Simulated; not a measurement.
# AlBGeH (quartet): wB97M-V, B2PLYP over a scan of the distance Al1–H4, cc-pVDZ, part 2 of 3

Gaussian basis; cc-pVDZ, all electrons in the functionals, frozen cores in the correlation of double hybrids and RPA. The steps go on from the part before.

## Step 9: wB97M-V, 2.918 Å

in.yaml reads:

```yaml
crystal:
  periodic: [false, false, false]
  atoms:
    - {symbol: Al, position_ang: [0.000000, 0.224130, 1.694066]}
    - {symbol: Ge, position_ang: [0.000000, 0.139476, -0.754270]}
    - {symbol: B, position_ang: [0.000000, -1.567868, 0.414763]}
    - {symbol: H, position_ang: [0.000000, 0.765285, 4.561447]}
basis:
  gaussian: {orbitals: cc-pVDZ}
magnetization: {spin_polarized: true, initial_magnetization: 3}
hamiltonian: {xc: {name: wB97M-V}}
output: {forces: true, orbitals: {seedname: orbitals}}
```

Command:

```
$ dft run in.yaml --threads 1 --pin off --events-out ev --progress --plain --max-ram 2393MiB
```

The log of the run:

```text
Functional definition: wB97M-V
  name "wB97M-V"
  cite "Mardirossian & Head-Gordon, J. Chem. Phys. 144, 214110 (2016) doi:10.1063/1.4952647"
  cite "Becke, J. Chem. Phys. 107, 8554 (1997) doi:10.1063/1.475007"
  cite "Vydrov & Van Voorhis, J. Chem. Phys. 133, 244103 (2010) doi:10.1063/1.3521275"
  # Of w^i u^j: cxij and so on, Table III.
  parameter omega = 0.3/bohr
  parameter cx = 0.15
  parameter cx01 = 1.007
  parameter cx10 = 0.259
  parameter css00 = 0.443
  parameter css04 = -1.437
  parameter css10 = -4.535
  parameter css20 = -3.390
  parameter css43 = 4.278
  parameter cos00 = 1.000
  parameter cos10 = 1.358
  parameter cos20 = 2.924
  parameter cos21 = -8.812
  parameter cos60 = -1.390
  parameter cos61 = 9.142
  parameter b = 6.0
  parameter c = 0.01
  gx(w, u) = 1 - cx + cx01*u + cx10*w
  gss(w, u) = css00 + css04*u^4 + css10*w + css20*w^2 + css43*w^4*u^3
  gos(w, u) = cos00 + cos10*w + (cos20 + cos21*u)*w^2 + (cos60 + cos61*u)*w^6
  exchange = spin_sum(e_x_unif_sr(omega)*gx(b97_w, b97_u_x)) + cx*exact_x_sr(omega) + exact_x_lr(omega)
  correlation = spin_sum(e_c_pw_mod_same_spin*gss(b97_w, b97_u_same))
      + integral(e_c_pw_mod_opposite_spin*gos(b97_w_opposite, b97_u_opposite)) + vv10(b, c)
686 factors; integrals over basis functions are off by at most 7.6e-4 eV
210 factors; integrals over basis functions are off by at most 1.8e-5 eV
mean field evaluation 1: about -63792.9017 eV, gradient 9.9e0 eV
mean field evaluation 2: about -63793.4593 eV, gradient 9.9e0 eV
mean field evaluation 4: about -63795.1694 eV, gradient 1.9e0 eV
mean field evaluation 8: about -63795.5528 eV, gradient 5.1e-1 eV
mean field evaluation 16: about -63795.5927 eV, gradient 6.0e-2 eV
mean field evaluation 32: about -63795.5948 eV, gradient 1.4e-3 eV
mean field evaluation 64: about -63795.6905 eV, gradient 4.1e-1 eV
mean field -63795.76148105 eV, -2344.4509921084 hartree, gradient 4.6e-6 eV, S^2 3.777835; 6 other end points of the search recorded, 0 dependent functions left out
the calculation of the forces begins
reference -63795.76151949 eV, -2344.4509935209 hartree; 27, 24 occupied and 37, 40 virtual orbitals, 686 factors
Total energy: -63795.76151949 eV, -2344.4509935209 hartree
Atom 0 at     0.000000     0.224130     1.694066 Å, force     0.000000    -0.155124     0.464784 eV/Å
Atom 1 at     0.000000     0.139476    -0.754270 Å, force     0.000000    -1.902239     0.222049 eV/Å
Atom 2 at     0.000000    -1.567868     0.414763 Å, force     0.000000     2.030904    -1.082453 eV/Å
Atom 3 at     0.000000     0.765285     4.561447 Å, force    -0.000000     0.026459     0.395620 eV/Å
Dipole moment:     0.000000     0.217810     0.225588 e Å
```

It took 39 s on 1 thread of Intel Xeon 6975P-C, shared host.

From the report: ⟨S²⟩ of the determinant 3.778 (pure quartet: 3.75).

From 1.586 Å: +2.477 eV.

## Step 10: wB97M-V, 3.526 Å

in.yaml reads:

```yaml
crystal:
  periodic: [false, false, false]
  atoms:
    - {symbol: Al, position_ang: [0.000000, 0.223110, 1.688662]}
    - {symbol: Ge, position_ang: [0.000000, 0.138456, -0.759674]}
    - {symbol: B, position_ang: [0.000000, -1.568888, 0.409359]}
    - {symbol: H, position_ang: [0.000000, 0.877021, 5.153496]}
basis:
  gaussian: {orbitals: cc-pVDZ}
magnetization: {spin_polarized: true, initial_magnetization: 3}
hamiltonian: {xc: {name: wB97M-V}}
output: {orbitals: {seedname: orbitals}}
```

Same command.

The log of the run (excerpt; [...] marks lines left out):

```text
Functional definition: wB97M-V
  name "wB97M-V"
  cite "Mardirossian & Head-Gordon, J. Chem. Phys. 144, 214110 (2016) doi:10.1063/1.4952647"
  cite "Becke, J. Chem. Phys. 107, 8554 (1997) doi:10.1063/1.475007"
  cite "Vydrov & Van Voorhis, J. Chem. Phys. 133, 244103 (2010) doi:10.1063/1.3521275"
  # Of w^i u^j: cxij and so on, Table III.
[...]
  gx(w, u) = 1 - cx + cx01*u + cx10*w
[...]
686 factors; integrals over basis functions are off by at most 7.6e-4 eV
210 factors; integrals over basis functions are off by at most 3.6e-5 eV
[...]
mean field -63795.91441125 eV, -2344.4566121894 hartree, gradient 6.3e-6 eV, S^2 3.776916; 7 other end points of the search recorded, 0 dependent functions left out
reference -63795.91445059 eV, -2344.4566136353 hartree; 27, 24 occupied and 37, 40 virtual orbitals, 686 factors
Total energy: -63795.91445059 eV, -2344.4566136353 hartree
```

It took 47 s on 1 thread of Intel Xeon 6975P-C, shared host.

From the report: ⟨S²⟩ of the determinant 3.777 (pure quartet: 3.75).

From 1.586 Å: +2.324 eV.

## Step 11: wB97M-V, 4.331 Å

in.yaml reads:

```yaml
crystal:
  periodic: [false, false, false]
  atoms:
    - {symbol: Al, position_ang: [0.000000, 0.221759, 1.681508]}
    - {symbol: Ge, position_ang: [0.000000, 0.137105, -0.766828]}
    - {symbol: B, position_ang: [0.000000, -1.570239, 0.402205]}
    - {symbol: H, position_ang: [0.000000, 1.024961, 5.937377]}
basis:
  gaussian: {orbitals: cc-pVDZ}
magnetization: {spin_polarized: true, initial_magnetization: 3}
hamiltonian: {xc: {name: wB97M-V}}
output: {forces: true, orbitals: {seedname: orbitals}}
```

Launched as before.

The log of the run:

```text
Functional definition: wB97M-V
  name "wB97M-V"
  cite "Mardirossian & Head-Gordon, J. Chem. Phys. 144, 214110 (2016) doi:10.1063/1.4952647"
  cite "Becke, J. Chem. Phys. 107, 8554 (1997) doi:10.1063/1.475007"
  cite "Vydrov & Van Voorhis, J. Chem. Phys. 133, 244103 (2010) doi:10.1063/1.3521275"
  # Of w^i u^j: cxij and so on, Table III.
  parameter omega = 0.3/bohr
  parameter cx = 0.15
  parameter cx01 = 1.007
  parameter cx10 = 0.259
  parameter css00 = 0.443
  parameter css04 = -1.437
  parameter css10 = -4.535
  parameter css20 = -3.390
  parameter css43 = 4.278
  parameter cos00 = 1.000
  parameter cos10 = 1.358
  parameter cos20 = 2.924
  parameter cos21 = -8.812
  parameter cos60 = -1.390
  parameter cos61 = 9.142
  parameter b = 6.0
  parameter c = 0.01
  gx(w, u) = 1 - cx + cx01*u + cx10*w
  gss(w, u) = css00 + css04*u^4 + css10*w + css20*w^2 + css43*w^4*u^3
  gos(w, u) = cos00 + cos10*w + (cos20 + cos21*u)*w^2 + (cos60 + cos61*u)*w^6
  exchange = spin_sum(e_x_unif_sr(omega)*gx(b97_w, b97_u_x)) + cx*exact_x_sr(omega) + exact_x_lr(omega)
  correlation = spin_sum(e_c_pw_mod_same_spin*gss(b97_w, b97_u_same))
      + integral(e_c_pw_mod_opposite_spin*gos(b97_w_opposite, b97_u_opposite)) + vv10(b, c)
687 factors; integrals over basis functions are off by at most 7.6e-4 eV
208 factors; integrals over basis functions are off by at most 7.8e-5 eV
mean field evaluation 1: about -63795.1935 eV, gradient 8.3e0 eV
mean field evaluation 2: about -63795.5251 eV, gradient 6.4e0 eV
mean field evaluation 4: about -63795.9164 eV, gradient 8.1e-1 eV
mean field evaluation 8: about -63795.9620 eV, gradient 1.5e-1 eV
mean field evaluation 16: about -63795.9667 eV, gradient 1.7e-2 eV
mean field evaluation 32: about -63795.9668 eV, gradient 9.6e-5 eV
mean field -63795.96677097 eV, -2344.4585363738 hartree, gradient 1.9e-5 eV, S^2 3.776905; 4 other end points of the search recorded, 0 dependent functions left out
the calculation of the forces begins
reference -63795.96681240 eV, -2344.4585378961 hartree; 27, 24 occupied and 37, 40 virtual orbitals, 687 factors
Total energy: -63795.96681240 eV, -2344.4585378961 hartree
Atom 0 at     0.000000     0.221759     1.681508 Å, force    -0.000000    -0.169472     0.763473 eV/Å
Atom 1 at     0.000000     0.137105    -0.766828 Å, force     0.000000    -1.851839     0.317512 eV/Å
Atom 2 at     0.000000    -1.570239     0.402205 Å, force     0.000000     2.018717    -1.101086 eV/Å
Atom 3 at     0.000000     1.024961     5.937377 Å, force     0.000000     0.002594     0.020102 eV/Å
Dipole moment:     0.000000     0.221839     0.173627 e Å
```

Wall time 17 s (1 thread of Intel Xeon 6975P-C, shared host).

From the report: ⟨S²⟩ of the determinant 3.777 (pure quartet: 3.75).

From 1.586 Å: +2.271 eV.

## Step 12: wB97M-V, 5.329 Å

in.yaml reads:

```yaml
crystal:
  periodic: [false, false, false]
  atoms:
    - {symbol: Al, position_ang: [0.000000, 0.220085, 1.672638]}
    - {symbol: Ge, position_ang: [0.000000, 0.135431, -0.775698]}
    - {symbol: B, position_ang: [0.000000, -1.571913, 0.393335]}
    - {symbol: H, position_ang: [0.000000, 1.208371, 6.909195]}
basis:
  gaussian: {orbitals: cc-pVDZ}
magnetization: {spin_polarized: true, initial_magnetization: 3}
hamiltonian: {xc: {name: wB97M-V}}
output: {orbitals: {seedname: orbitals}}
```

Launched as before.

The log of the run (excerpt; [...] marks lines left out):

```text
Functional definition: wB97M-V
  name "wB97M-V"
  cite "Mardirossian & Head-Gordon, J. Chem. Phys. 144, 214110 (2016) doi:10.1063/1.4952647"
  cite "Becke, J. Chem. Phys. 107, 8554 (1997) doi:10.1063/1.475007"
  cite "Vydrov & Van Voorhis, J. Chem. Phys. 133, 244103 (2010) doi:10.1063/1.3521275"
  # Of w^i u^j: cxij and so on, Table III.
[...]
  gx(w, u) = 1 - cx + cx01*u + cx10*w
[...]
686 factors; integrals over basis functions are off by at most 7.6e-4 eV
209 factors; integrals over basis functions are off by at most 1.1e-4 eV
[...]
mean field -63795.97119119 eV, -2344.4586988140 hartree, gradient 1.9e-5 eV, S^2 3.776879; 4 other end points of the search recorded, 0 dependent functions left out
reference -63795.97123442 eV, -2344.4587004027 hartree; 27, 24 occupied and 37, 40 virtual orbitals, 686 factors
Total energy: -63795.97123442 eV, -2344.4587004027 hartree
```

Wall time 16 s (1 thread of Intel Xeon 6975P-C, shared host).

From the report: ⟨S²⟩ of the determinant 3.777 (pure quartet: 3.75).

From 1.586 Å: +2.267 eV.

## Step 13: B2PLYP, 1.264 Å

in.yaml reads:

```yaml
crystal:
  periodic: [false, false, false]
  atoms:
    - {symbol: Al, position_ang: [0.000000, 0.226904, 1.708766]}
    - {symbol: Ge, position_ang: [0.000000, 0.142250, -0.739570]}
    - {symbol: B, position_ang: [0.000000, -1.565094, 0.429463]}
    - {symbol: H, position_ang: [0.000000, 0.461318, 2.950840]}
basis:
  gaussian: {orbitals: cc-pVDZ}
magnetization: {spin_polarized: true, initial_magnetization: 3}
hamiltonian: {xc: {name: B2PLYP}}
correlation: {electrons: outside_noble_gas}
```

Same command.

The log of the run (excerpt; [...] marks lines left out):

```text
Functional definition: B2PLYP
  name "B2PLYP"
  cite "Grimme, J. Chem. Phys. 124, 034108 (2006) doi:10.1063/1.2148954"
  cite "Becke, Phys. Rev. A 38, 3098 (1988) doi:10.1103/PhysRevA.38.3098"
  cite "Lee, Yang & Parr, Phys. Rev. B 37, 785 (1988) doi:10.1103/PhysRevB.37.785"
[...]
686 factors; integrals over basis functions are off by at most 1.0e-3 eV
[...]
mean field -63783.90578908 eV, -2344.0153034645 hartree, gradient 7.4e-6 eV, S^2 3.766274; 2 other end points of the search recorded, 0 dependent functions left out
20 core orbitals not correlated: weight in the atoms' cores, before any rotation towards them, 0.999 or more for the frozen orbitals, at most 0.000 for the correlated occupied ones
reference -63783.90592426 eV, -2344.0153084323 hartree; 7, 4 occupied and 37, 40 virtual orbitals, 686 factors
second order -6.49756433 eV of doubles, -0.00000000 eV of singles
Total energy: -63785.66026663 eV, -2344.0797793252 hartree
```

It took 2.9 s on 1 thread of Intel Xeon 6975P-C, shared host.

From the report: ⟨S²⟩ of the determinant 3.766 (pure quartet: 3.75).

## Step 14: B2PLYP, 1.412 Å

in.yaml reads:

```yaml
crystal:
  periodic: [false, false, false]
  atoms:
    - {symbol: Al, position_ang: [0.000000, 0.226656, 1.707451]}
    - {symbol: Ge, position_ang: [0.000000, 0.142002, -0.740885]}
    - {symbol: B, position_ang: [0.000000, -1.565342, 0.428148]}
    - {symbol: H, position_ang: [0.000000, 0.488517, 3.094957]}
basis:
  gaussian: {orbitals: cc-pVDZ}
magnetization: {spin_polarized: true, initial_magnetization: 3}
hamiltonian: {xc: {name: B2PLYP}}
correlation: {electrons: outside_noble_gas}
```

The command is unchanged.

The log of the run (excerpt; [...] marks lines left out):

```text
Functional definition: B2PLYP
  name "B2PLYP"
  cite "Grimme, J. Chem. Phys. 124, 034108 (2006) doi:10.1063/1.2148954"
  cite "Becke, Phys. Rev. A 38, 3098 (1988) doi:10.1103/PhysRevA.38.3098"
  cite "Lee, Yang & Parr, Phys. Rev. B 37, 785 (1988) doi:10.1103/PhysRevB.37.785"
[...]
686 factors; integrals over basis functions are off by at most 9.6e-4 eV
[...]
mean field -63784.72652289 eV, -2344.0454648758 hartree, gradient 7.0e-6 eV, S^2 3.765952; 2 other end points of the search recorded, 0 dependent functions left out
20 core orbitals not correlated: weight in the atoms' cores, before any rotation towards them, 0.999 or more for the frozen orbitals, at most 0.000 for the correlated occupied ones
reference -63784.72665800 eV, -2344.0454698410 hartree; 7, 4 occupied and 37, 40 virtual orbitals, 686 factors
second order -6.49848810 eV of doubles, -0.00000000 eV of singles
Total energy: -63786.48124979 eV, -2344.1099498998 hartree
```

Run time: 2.9 s. Hardware: 1 thread of Intel Xeon 6975P-C, shared host.

From the report: ⟨S²⟩ of the determinant 3.766 (pure quartet: 3.75).

## Step 15: B2PLYP, 1.586 Å

in.yaml reads:

```yaml
crystal:
  periodic: [false, false, false]
  atoms:
    - {symbol: Al, position_ang: [0.000000, 0.226364, 1.705906]}
    - {symbol: Ge, position_ang: [0.000000, 0.141710, -0.742430]}
    - {symbol: B, position_ang: [0.000000, -1.565634, 0.426603]}
    - {symbol: H, position_ang: [0.000000, 0.520464, 3.264233]}
basis:
  gaussian: {orbitals: cc-pVDZ}
magnetization: {spin_polarized: true, initial_magnetization: 3}
hamiltonian: {xc: {name: B2PLYP}}
correlation: {electrons: outside_noble_gas}
```

Same command.

The log of the run (excerpt; [...] marks lines left out):

```text
Functional definition: B2PLYP
  name "B2PLYP"
  cite "Grimme, J. Chem. Phys. 124, 034108 (2006) doi:10.1063/1.2148954"
  cite "Becke, Phys. Rev. A 38, 3098 (1988) doi:10.1103/PhysRevA.38.3098"
  cite "Lee, Yang & Parr, Phys. Rev. B 37, 785 (1988) doi:10.1103/PhysRevB.37.785"
[...]
686 factors; integrals over basis functions are off by at most 8.2e-4 eV
[...]
mean field -63784.97382033 eV, -2344.0545528889 hartree, gradient 6.6e-6 eV, S^2 3.765673; 2 other end points of the search recorded, 0 dependent functions left out
20 core orbitals not correlated: weight in the atoms' cores, before any rotation towards them, 0.999 or more for the frozen orbitals, at most 0.000 for the correlated occupied ones
reference -63784.97395468 eV, -2344.0545578262 hartree; 7, 4 occupied and 37, 40 virtual orbitals, 686 factors
second order -6.51664355 eV of doubles, -0.00000000 eV of singles
Total energy: -63786.73344844 eV, -2344.1192180292 hartree
```

It took 2.9 s on 1 thread of Intel Xeon 6975P-C, shared host.

From the report: ⟨S²⟩ of the determinant 3.766 (pure quartet: 3.75).

## Step 16: B2PLYP, 1.713 Å

in.yaml reads:

```yaml
crystal:
  periodic: [false, false, false]
  atoms:
    - {symbol: Al, position_ang: [0.000000, 0.226151, 1.704776]}
    - {symbol: Ge, position_ang: [0.000000, 0.141497, -0.743560]}
    - {symbol: B, position_ang: [0.000000, -1.565847, 0.425473]}
    - {symbol: H, position_ang: [0.000000, 0.543834, 3.388060]}
basis:
  gaussian: {orbitals: cc-pVDZ}
magnetization: {spin_polarized: true, initial_magnetization: 3}
hamiltonian: {xc: {name: B2PLYP}}
correlation: {electrons: outside_noble_gas}
```

The command is unchanged.

The log of the run (excerpt; [...] marks lines left out):

```text
Functional definition: B2PLYP
  name "B2PLYP"
  cite "Grimme, J. Chem. Phys. 124, 034108 (2006) doi:10.1063/1.2148954"
  cite "Becke, Phys. Rev. A 38, 3098 (1988) doi:10.1103/PhysRevA.38.3098"
  cite "Lee, Yang & Parr, Phys. Rev. B 37, 785 (1988) doi:10.1103/PhysRevB.37.785"
[...]
686 factors; integrals over basis functions are off by at most 7.3e-4 eV
[...]
mean field -63784.87879534 eV, -2344.0510607852 hartree, gradient 7.6e-6 eV, S^2 3.765570; 2 other end points of the search recorded, 0 dependent functions left out
20 core orbitals not correlated: weight in the atoms' cores, before any rotation towards them, 0.999 or more for the frozen orbitals, at most 0.000 for the correlated occupied ones
reference -63784.87892977 eV, -2344.0510657252 hartree; 7, 4 occupied and 37, 40 virtual orbitals, 686 factors
second order -6.54114157 eV of doubles, -0.00000000 eV of singles
Total energy: -63786.64503799 eV, -2344.1159690052 hartree
```

Wall time 2.8 s (1 thread of Intel Xeon 6975P-C, shared host).

From the report: ⟨S²⟩ of the determinant 3.766 (pure quartet: 3.75).

From 1.586 Å: +0.088 eV.

## Step 17: B2PLYP, 1.914 Å

in.yaml reads:

```yaml
crystal:
  periodic: [false, false, false]
  atoms:
    - {symbol: Al, position_ang: [0.000000, 0.225814, 1.702989]}
    - {symbol: Ge, position_ang: [0.000000, 0.141160, -0.745347]}
    - {symbol: B, position_ang: [0.000000, -1.566184, 0.423686]}
    - {symbol: H, position_ang: [0.000000, 0.580773, 3.583787]}
basis:
  gaussian: {orbitals: cc-pVDZ}
magnetization: {spin_polarized: true, initial_magnetization: 3}
hamiltonian: {xc: {name: B2PLYP}}
correlation: {electrons: outside_noble_gas}
```

The command is unchanged.

The log of the run (excerpt; [...] marks lines left out):

```text
Functional definition: B2PLYP
  name "B2PLYP"
  cite "Grimme, J. Chem. Phys. 124, 034108 (2006) doi:10.1063/1.2148954"
  cite "Becke, Phys. Rev. A 38, 3098 (1988) doi:10.1103/PhysRevA.38.3098"
  cite "Lee, Yang & Parr, Phys. Rev. B 37, 785 (1988) doi:10.1103/PhysRevB.37.785"
[...]
686 factors; integrals over basis functions are off by at most 9.5e-4 eV
[...]
mean field -63784.48468522 eV, -2344.0365775052 hartree, gradient 3.0e-6 eV, S^2 3.765741; 2 other end points of the search recorded, 0 dependent functions left out
20 core orbitals not correlated: weight in the atoms' cores, before any rotation towards them, 0.999 or more for the frozen orbitals, at most 0.000 for the correlated occupied ones
reference -63784.48482079 eV, -2344.0365824873 hartree; 7, 4 occupied and 37, 40 virtual orbitals, 686 factors
second order -6.59819136 eV of doubles, -0.00000000 eV of singles
Total energy: -63786.26633245 eV, -2344.1020518335 hartree
```

Run time: 3 s. Hardware: 1 thread of Intel Xeon 6975P-C, shared host.

From the report: ⟨S²⟩ of the determinant 3.766 (pure quartet: 3.75).

From 1.586 Å: +0.467 eV.

## Step 18: B2PLYP, 2.193 Å

in.yaml reads:

```yaml
crystal:
  periodic: [false, false, false]
  atoms:
    - {symbol: Al, position_ang: [0.000000, 0.225346, 1.700510]}
    - {symbol: Ge, position_ang: [0.000000, 0.140692, -0.747826]}
    - {symbol: B, position_ang: [0.000000, -1.566652, 0.421207]}
    - {symbol: H, position_ang: [0.000000, 0.632047, 3.855467]}
basis:
  gaussian: {orbitals: cc-pVDZ}
magnetization: {spin_polarized: true, initial_magnetization: 3}
hamiltonian: {xc: {name: B2PLYP}}
correlation: {electrons: outside_noble_gas}
```

Launched as before.

The log of the run (excerpt; [...] marks lines left out):

```text
Functional definition: B2PLYP
  name "B2PLYP"
  cite "Grimme, J. Chem. Phys. 124, 034108 (2006) doi:10.1063/1.2148954"
  cite "Becke, Phys. Rev. A 38, 3098 (1988) doi:10.1103/PhysRevA.38.3098"
  cite "Lee, Yang & Parr, Phys. Rev. B 37, 785 (1988) doi:10.1103/PhysRevB.37.785"
[...]
686 factors; integrals over basis functions are off by at most 1.0e-3 eV
[...]
mean field -63783.74465504 eV, -2344.0093818978 hartree, gradient 8.6e-6 eV, S^2 3.770004; 4 other end points of the search recorded, 0 dependent functions left out
20 core orbitals not correlated: weight in the atoms' cores, before any rotation towards them, 0.999 or more for the frozen orbitals, at most 0.000 for the correlated occupied ones
reference -63783.74479237 eV, -2344.0093869444 hartree; 7, 4 occupied and 37, 40 virtual orbitals, 686 factors
second order -6.71209300 eV of doubles, -0.00000000 eV of singles
Total energy: -63785.55705748 eV, -2344.0759864588 hartree
```

It took 4 s on 1 thread of Intel Xeon 6975P-C, shared host.

From the report: ⟨S²⟩ of the determinant 3.770 (pure quartet: 3.75).

From 1.586 Å: +1.176 eV.

## Step 19: B2PLYP, 2.577 Å

in.yaml reads:

```yaml
crystal:
  periodic: [false, false, false]
  atoms:
    - {symbol: Al, position_ang: [0.000000, 0.224702, 1.697097]}
    - {symbol: Ge, position_ang: [0.000000, 0.140048, -0.751239]}
    - {symbol: B, position_ang: [0.000000, -1.567296, 0.417794]}
    - {symbol: H, position_ang: [0.000000, 0.702617, 4.229393]}
basis:
  gaussian: {orbitals: cc-pVDZ}
magnetization: {spin_polarized: true, initial_magnetization: 3}
hamiltonian: {xc: {name: B2PLYP}}
correlation: {electrons: outside_noble_gas}
```

The command is unchanged.

The log of the run (excerpt; [...] marks lines left out):

```text
Functional definition: B2PLYP
  name "B2PLYP"
  cite "Grimme, J. Chem. Phys. 124, 034108 (2006) doi:10.1063/1.2148954"
  cite "Becke, Phys. Rev. A 38, 3098 (1988) doi:10.1103/PhysRevA.38.3098"
  cite "Lee, Yang & Parr, Phys. Rev. B 37, 785 (1988) doi:10.1103/PhysRevB.37.785"
[...]
686 factors; integrals over basis functions are off by at most 8.2e-4 eV
[...]
mean field -63782.85617272 eV, -2343.9767307747 hartree, gradient 2.1e-6 eV, S^2 4.174064; 4 other end points of the search recorded, 0 dependent functions left out
20 core orbitals not correlated: weight in the atoms' cores, before any rotation towards them, 0.999 or more for the frozen orbitals, at most 0.000 for the correlated occupied ones
reference -63782.85631392 eV, -2343.9767359638 hartree; 7, 4 occupied and 37, 40 virtual orbitals, 686 factors
second order -6.39316522 eV of doubles, -0.00000000 eV of singles
Total energy: -63784.58246853 eV, -2344.0401709757 hartree
```

It took 7 s on 1 thread of Intel Xeon 6975P-C, shared host.

From the report: ⟨S²⟩ of the determinant 4.174 (pure quartet: 3.75).

From 1.586 Å: +2.151 eV.

(Continued in part 3 of 3.)
